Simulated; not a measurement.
# C₂H₆F₂Ti: trial inputs and their diagnosis

4 inputs were typed for C₂H₆F₂Ti. Each is run as it stands; the log then has to tell whether the result can be used.

The runs use an electronic-structure code, Gaussian basis; the settings change from run to run.

## Step 1: The relaxed structure

The geometry comes from an earlier relaxation with PBE0-D4 in a triple-zeta def2 set; it is a stationary point, not always the lowest conformer.

SMILES `[CH3][Ti]([CH3])([F])[F]`, 11 atoms, charge 0, spin multiplicity 1.

Atoms are counted from 1 here; the program's logs count them from 0.

Bond lengths: C1–Ti2 2.047 Å, C1–H6 1.094 Å, C1–H7 1.094 Å, C1–H8 1.095 Å, Ti2–C3 2.048 Å, Ti2–F4 1.757 Å, Ti2–F5 1.757 Å, C3–H9 1.095 Å, C3–H10 1.094 Å, C3–H11 1.094 Å. Angles: Ti2–C1–H6 109.6°, Ti2–C1–H7 109.6°, Ti2–C1–H8 109.8°, H6–C1–H7 109.5°, H6–C1–H8 109.1°, H7–C1–H8 109.1°, C1–Ti2–C3 105.3°, C1–Ti2–F4 108.6°, C1–Ti2–F5 108.6°, C3–Ti2–F4 108.6°, C3–Ti2–F5 108.6°, F4–Ti2–F5 116.5°, Ti2–C3–H9 109.8°, Ti2–C3–H10 109.6°, Ti2–C3–H11 109.6°, H9–C3–H10 109.1°, H9–C3–H11 109.1°, H10–C3–H11 109.5°.

As a file:

```
C    -1.57884    0.44283    0.29451
Ti    0.11104    0.17279   -0.82959
C     1.49625   -0.61289    0.45734
F    -0.23013   -1.01388   -2.07906
F     0.67900    1.74297   -1.37531
H    -1.90429   -0.51835    0.70452
H    -1.36828    1.13778    1.11339
H    -2.37775    0.85541   -0.32983
H     2.43401   -0.79951   -0.07565
H     1.12269   -1.55660    0.86693
H     1.68159    0.09255    1.27334
```

## Step 2: Try 1

Input file in.yaml:

```yaml
crystal:
  periodic: [false, false, false]
  atoms:
    - {symbol: C, position_ang: [-1.578840, 0.442831, 0.294512]}
    - {symbol: Ti, position_ang: [0.111044, 0.172791, -0.829590]}
    - {symbol: C, position_ang: [1.496255, -0.612886, 0.457342]}
    - {symbol: F, position_ang: [-0.230126, -1.013881, -2.079060]}
    - {symbol: F, position_ang: [0.678999, 1.742968, -1.375308]}
    - {symbol: H, position_ang: [-1.904292, -0.518351, 0.704515]}
    - {symbol: H, position_ang: [-1.368283, 1.137778, 1.113395]}
    - {symbol: H, position_ang: [-2.377752, 0.855412, -0.329829]}
    - {symbol: H, position_ang: [2.434011, -0.799510, -0.075646]}
    - {symbol: H, position_ang: [1.122690, -1.556601, 0.866929]}
    - {symbol: H, position_ang: [1.681595, 0.092549, 1.273340]}
basis:
  gaussian: {orbitals: cc-pVDZ, fitting: {mean_field: cc-pVTZ-jkfit}, nuclear_model: gaussian}
hamiltonian: {xc: {name: CAM-B3LYP}, dispersion: d3bj}
scf: {lower_state_search: light}
output: {forces: true}
```

Run with:

```bash
> dft run in.yaml --threads 4 --pin off --events-out ev --progress --plain --max-ram 10444MiB
```

The log of the run:

```text
Functional definition: CAM-B3LYP
  name "CAM-B3LYP"
  cite "Yanai, Tew & Handy, Chem. Phys. Lett. 393, 51 (2004) doi:10.1016/j.cplett.2004.06.011"
  cite "Iikura, Tsuneda, Yanai & Hirao, J. Chem. Phys. 115, 3540 (2001) doi:10.1063/1.1383587"
  cite "Becke, Phys. Rev. A 38, 3098 (1988) doi:10.1103/PhysRevA.38.3098"
  cite "Lee, Yang & Parr, Phys. Rev. B 37, 785 (1988) doi:10.1103/PhysRevB.37.785"
  cite "Vosko, Wilk & Nusair, Can. J. Phys. 58, 1200 (1980) doi:10.1139/p80-159"
  parameter alpha = 0.19
  parameter beta = 0.46
  parameter omega = 0.33/bohr
  parameter ac = 0.81
  # Exact exchange under (alpha + beta erf(omega r))/r, Becke's under what is left of 1/r.
  exchange = (1 - alpha - beta)*b88_x + beta*b88_x_sr(omega) + alpha*exact_x + beta*exact_x_lr(omega)
  correlation = (1 - ac)*vwn5_c + ac*lyp_c
Error: <dir> the basis set cc-pVTZ-JKFIT has no functions for Ti
```

Wall time 0.1 s (4 threads of Arm Neoverse V1, shared host).

Diagnosis: The program refused the input. The fitting set named has no entry for an element of this molecule. Cure: leave the fitting key out, or name a set that covers all elements and suits the basis.

## Step 3: Try 2

Input file in.yaml:

```yaml
crystal:
  periodic: [false, false, false]
  atoms:
    - {symbol: C, position_ang: [-1.578840, 0.442831, 0.294512]}
    - {symbol: Ti, position_ang: [0.111044, 0.172791, -0.829590]}
    - {symbol: C, position_ang: [1.496255, -0.612886, 0.457342]}
    - {symbol: F, position_ang: [-0.230126, -1.013881, -2.079060]}
    - {symbol: F, position_ang: [0.678999, 1.742968, -1.375308]}
    - {symbol: H, position_ang: [-1.904292, -0.518351, 0.704515]}
    - {symbol: H, position_ang: [-1.368283, 1.137778, 1.113395]}
    - {symbol: H, position_ang: [-2.377752, 0.855412, -0.329829]}
    - {symbol: H, position_ang: [2.434011, -0.799510, -0.075646]}
    - {symbol: H, position_ang: [1.122690, -1.556601, 0.866929]}
    - {symbol: H, position_ang: [1.681595, 0.092549, 1.273340]}
basis:
  gaussian: {orbitals: def2-mTZVPP}
hamiltonian: {xc: {name: wPBEh}}
multiplicity: 3
output: {forces: true}
```

Launched as before.

The log of the run:

```text
Error: YAML parse error: error: line 18 column 1: unknown field `multiplicity`, expected one of crystal, accuracy, basis, kpoints, hamiltonian, magnetization, projection, total_charge, correlation, batch, efield, external_charges, scf, relax, neb, saddle, md, ramp, phonons, dielectric, real_time, elastic, magnetic_configurations, gw, evaluate, workflow, output, checkpoint, execution
  --> <input>:18:1
   |
16 |   gaussian: {orbitals: def2-mTZVPP}
17 | hamiltonian: {xc: {name: wPBEh}}
18 | multiplicity: 3
   | ^ unknown field `multiplicity`, expected one of crystal, accuracy, basis, kpoints, hamiltonian, magnetization, projection, total_charge, correlation, batch, efield, external_charges, scf, relax, neb, saddle, md, ramp, phonons, dielectric, real_time, elastic, magnetic_configurations, gw, evaluate, workflow, output, checkpoint, execution
19 | output: {forces: true}
   |
```

It took 0.05 s on 4 threads of Arm Neoverse V1, shared host.

Diagnosis: Refused before any calculation. The input holds a key that doesn't belong there. Fix: remove the key, or spell it as the input reference has it.

## Step 4: Try 3

Input file in.yaml:

```yaml
crystal:
  periodic: [false, false, false]
  atoms:
    - {symbol: C, position_ang: [-1.578840, 0.442831, 0.294512]}
    - {symbol: Ti, position_ang: [0.111044, 0.172791, -0.829590]}
    - {symbol: C, position_ang: [1.496255, -0.612886, 0.457342]}
    - {symbol: F, position_ang: [-0.230126, -1.013881, -2.079060]}
    - {symbol: F, position_ang: [0.678999, 1.742968, -1.375308]}
    - {symbol: H, position_ang: [-1.904292, -0.518351, 0.704515]}
    - {symbol: H, position_ang: [-1.368283, 1.137778, 1.113395]}
    - {symbol: H, position_ang: [-2.377752, 0.855412, -0.329829]}
    - {symbol: H, position_ang: [2.434011, -0.799510, -0.075646]}
    - {symbol: H, position_ang: [1.122690, -1.556601, 0.866929]}
    - {symbol: H, position_ang: [1.681595, 0.092549, 1.273340]}
basis:
  gaussian: {orbitals: def2-TZVPP}
hamiltonian: {xc: {name: HF}}
correlation: {method: mp2, frozen_orbitals: {C: 0}}
```

The command is unchanged.

The log of the run:

```text
Functional definition: HF
  name "HF"
  cite "Fock, Z. Phys. 61, 126 (1930) doi:10.1007/BF01340294"
  parent pbe
  exchange = exact_x
  correlation = 0
Error: "frozen_orbitals" has no count for Ti
```

It took 0.05 s on 4 threads of Arm Neoverse V1, shared host.

**Diagnosis.** The program refused the input. Frozen orbitals are typed for one element alone, and the program wants a count for each. Fix: leave frozen_orbitals out, or give every element a count that its core really has.

## Step 5: Try 4

Input file in.yaml:

```yaml
crystal:
  periodic: [false, false, false]
  atoms:
    - {symbol: C, position_ang: [-1.578840, 0.442831, 0.294512]}
    - {symbol: Ti, position_ang: [0.111044, 0.172791, -0.829590]}
    - {symbol: C, position_ang: [1.496255, -0.612886, 0.457342]}
    - {symbol: F, position_ang: [-0.230126, -1.013881, -2.079060]}
    - {symbol: F, position_ang: [0.678999, 1.742968, -1.375308]}
    - {symbol: H, position_ang: [-1.904292, -0.518351, 0.704515]}
    - {symbol: H, position_ang: [-1.368283, 1.137778, 1.113395]}
    - {symbol: H, position_ang: [-2.377752, 0.855412, -0.329829]}
    - {symbol: H, position_ang: [2.434011, -0.799510, -0.075646]}
    - {symbol: H, position_ang: [1.122690, -1.556601, 0.866929]}
    - {symbol: H, position_ang: [1.681595, 0.092549, 1.273340]}
basis:
  gaussian: {orbitals: pcseg-2}
total_charge: 4
magnetization: {spin_polarized: true, initial_magnetization: 0}
hamiltonian: {xc: {name: wPBEh}}
output: {forces: true}
```

The command is unchanged.

The log of the run:

```text
Functional definition: wPBEh
  name "wPBEh"
  cite "Heyd, Scuseria & Ernzerhof, J. Chem. Phys. 118, 8207 (2003) doi:10.1063/1.1564060"
  cite "Krukau, Vydrov, Izmaylov & Scuseria, J. Chem. Phys. 125, 224106 (2006) doi:10.1063/1.2404663"
  cite "Heyd & Scuseria, J. Chem. Phys. 120, 7274 (2004) doi:10.1063/1.1668634"
  cite "Ernzerhof & Perdew, J. Chem. Phys. 109, 3313 (1998) doi:10.1063/1.476928"
  cite "Perdew, Burke & Ernzerhof, Phys. Rev. Lett. 77, 3865 (1996) doi:10.1103/PhysRevLett.77.3865"
  parent pbe
  parameter a = 0.25
  parameter omega = 0.11/bohr
  exchange = wpbe_x - a*pbe_x_sr(omega) + a*exact_x_sr(omega)
  correlation = pbe_c
1465 factors; their error is unknown
107 factors; integrals over basis functions are off by at most 2.9e-7 eV
mean field evaluation 1: about -30583.2517 eV, gradient 1.3e2 eV
mean field evaluation 2: about -29767.7922 eV, gradient 3.9e2 eV
mean field evaluation 4: about -30495.1692 eV, gradient 1.9e2 eV
mean field evaluation 8: about -30633.8636 eV, gradient 1.9e0 eV
mean field evaluation 16: about -30633.9432 eV, gradient 6.6e-3 eV
mean field evaluation 32: about -30633.9645 eV, gradient 6.0e-1 eV
mean field evaluation 64: about -30634.0980 eV, gradient 2.0e0 eV
Error: SIGTERM received: run cancelled behind 94 evaluations of the mean field
```

Wall time 91 s (4 threads of Arm Neoverse V1, shared host).

What is wrong: The run hit its time limit. The charge is far from anything that the molecule holds. It asks for charge +4; the species has 0. To mend it, type the charge that the molecule really has.

## Step 6: How the tries ended

```
try              level    ended                                                                                    cause    time
  1  CAM-B3LYP/cc-pVDZ  refused                       the fitting set named has no entry for an element of this molecule   0.1 s
  2  wPBEh/def2-mTZVPP  refused                                          the input holds a key that doesn't belong there  0.05 s
  3     MP2/def2-TZVPP  refused  frozen orbitals are typed for one element alone, and the program wants a count for each  0.05 s
  4      wPBEh/pcseg-2  timeout                                  the charge is far from anything that the molecule holds    91 s
```

3 refused, 1 timeout. A refusal costs next to no computing time.
